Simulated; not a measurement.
# Lu4Pd: one candidate of a structure search

Where does this trial cell of Lu4Pd go when cell and atoms are let free?

Computed with an electronic-structure code (DFT PBE, scalar-relativistic, plane waves, PAW, unless a step's input says otherwise).

## 1. The structure to begin with

It takes space group Im-3m (No. 229, cubic). Conventional cell: a = 6.061 Å, b = 6.061 Å, c = 6.061 Å, α = 90.00°, β = 90.00°, γ = 90.00°. Lu (site symmetry -3m) has 2 Pd at 2.62 Å as nearest neighbours. Pd (site symmetry m-3m) has 8 Lu at 2.62 Å as nearest neighbours.

Coordinates:

```xyz
5
Lattice="-3.0306 3.0306 3.0306 3.0306 -3.0306 3.0306 3.0306 3.0306 -3.0306" Properties=species:S:1:pos:R:3 pbc="T T T"
Lu    1.5153    1.5153   -1.5153
Lu    1.5153   -1.5153    1.5153
Lu   -1.5153    1.5153    1.5153
Lu    1.5153    1.5153    1.5153
Pd    0.0000    0.0000    0.0000
```

A structure generator made this guess: species swapped into a database cell of CrGa4 (Im-3m, No. 229), with Pd on the Cr sites and Lu on the Ga sites. The dimensions are guesses.

## 2. A first look at the guess

The input, input.yaml:

```yaml
crystal:
  lattice:
    - [-3.03058633, 3.03058633, 3.03058633]
    - [3.03058633, -3.03058633, 3.03058633]
    - [3.03058633, 3.03058633, -3.03058633]
  atoms:
    - { symbol: Lu, position: [0.0, 0.0, 0.5] }
    - { symbol: Lu, position: [0.0, 0.5, 0.0] }
    - { symbol: Lu, position: [0.5, 0.0, 0.0] }
    - { symbol: Lu, position: [0.5, 0.5, 0.5] }
    - { symbol: Pd, position: [0.0, 0.0, 0.0] }
basis:
  ecutwfc: 420
kpoints:
  mp_grid: { grid: [4, 4, 4] }
hamiltonian:
  xc: pbe
scf:
  occupations: { method: gaussian, width: 0.1 }
  lower_state_search: "off"
output:
  forces: true
  stress: true
  eigenvalues: true
```

Launch:

```
$ dft run input.yaml --threads 1 --pin off --max-ram 2560MiB --backend cpu --events-out ev --progress --plain --runs-dir out
```

Standard output (excerpt; [...] marks lines left out):

```text
[...]
SCF converged after 9 iterations
Free energy (F): -65899.801253 eV
[...]
E sigma→0 (E₀):  -65899.785271 eV
Entropy (-TS):   -0.031964 eV (-6.393 meV/atom)
Fermi energy:    17.684593 eV
[...]
--- Forces (eV/Å), atoms counted from 1 ---
  atom   1  Lu     0.00000000     0.00000000    -0.00000000
  atom   2  Lu     0.00000000    -0.00000000     0.00000000
  atom   3  Lu     0.00000000    -0.00000000    -0.00000000
  atom   4  Lu     0.00000000    -0.00000000     0.00000000
  atom   5  Pd    -0.00000000     0.00000000     0.00000000
[...]
--- Stress (GPa, compression-positive) ---
       24.260460       0.000000      -0.000000
       -0.000000      24.260460      -0.000000
       -0.000000       0.000000      24.260460
  P = ⅓ Tr σ = 24.2605 GPa (242.605 kbar)
--- Band table (eV; the first three rows and the last of 8) ---
[...]
```

Run time: 4.5 s. Hardware: 1 thread of Arm Neoverse V2, shared host; peak memory 0.39 GiB.

Read-out: pressure 24.3 GPa, largest force 0.00 eV/Å, gap on this mesh none (metal). A cheap, loose relaxation comes first.

(Part 1 of 3 ends here.)
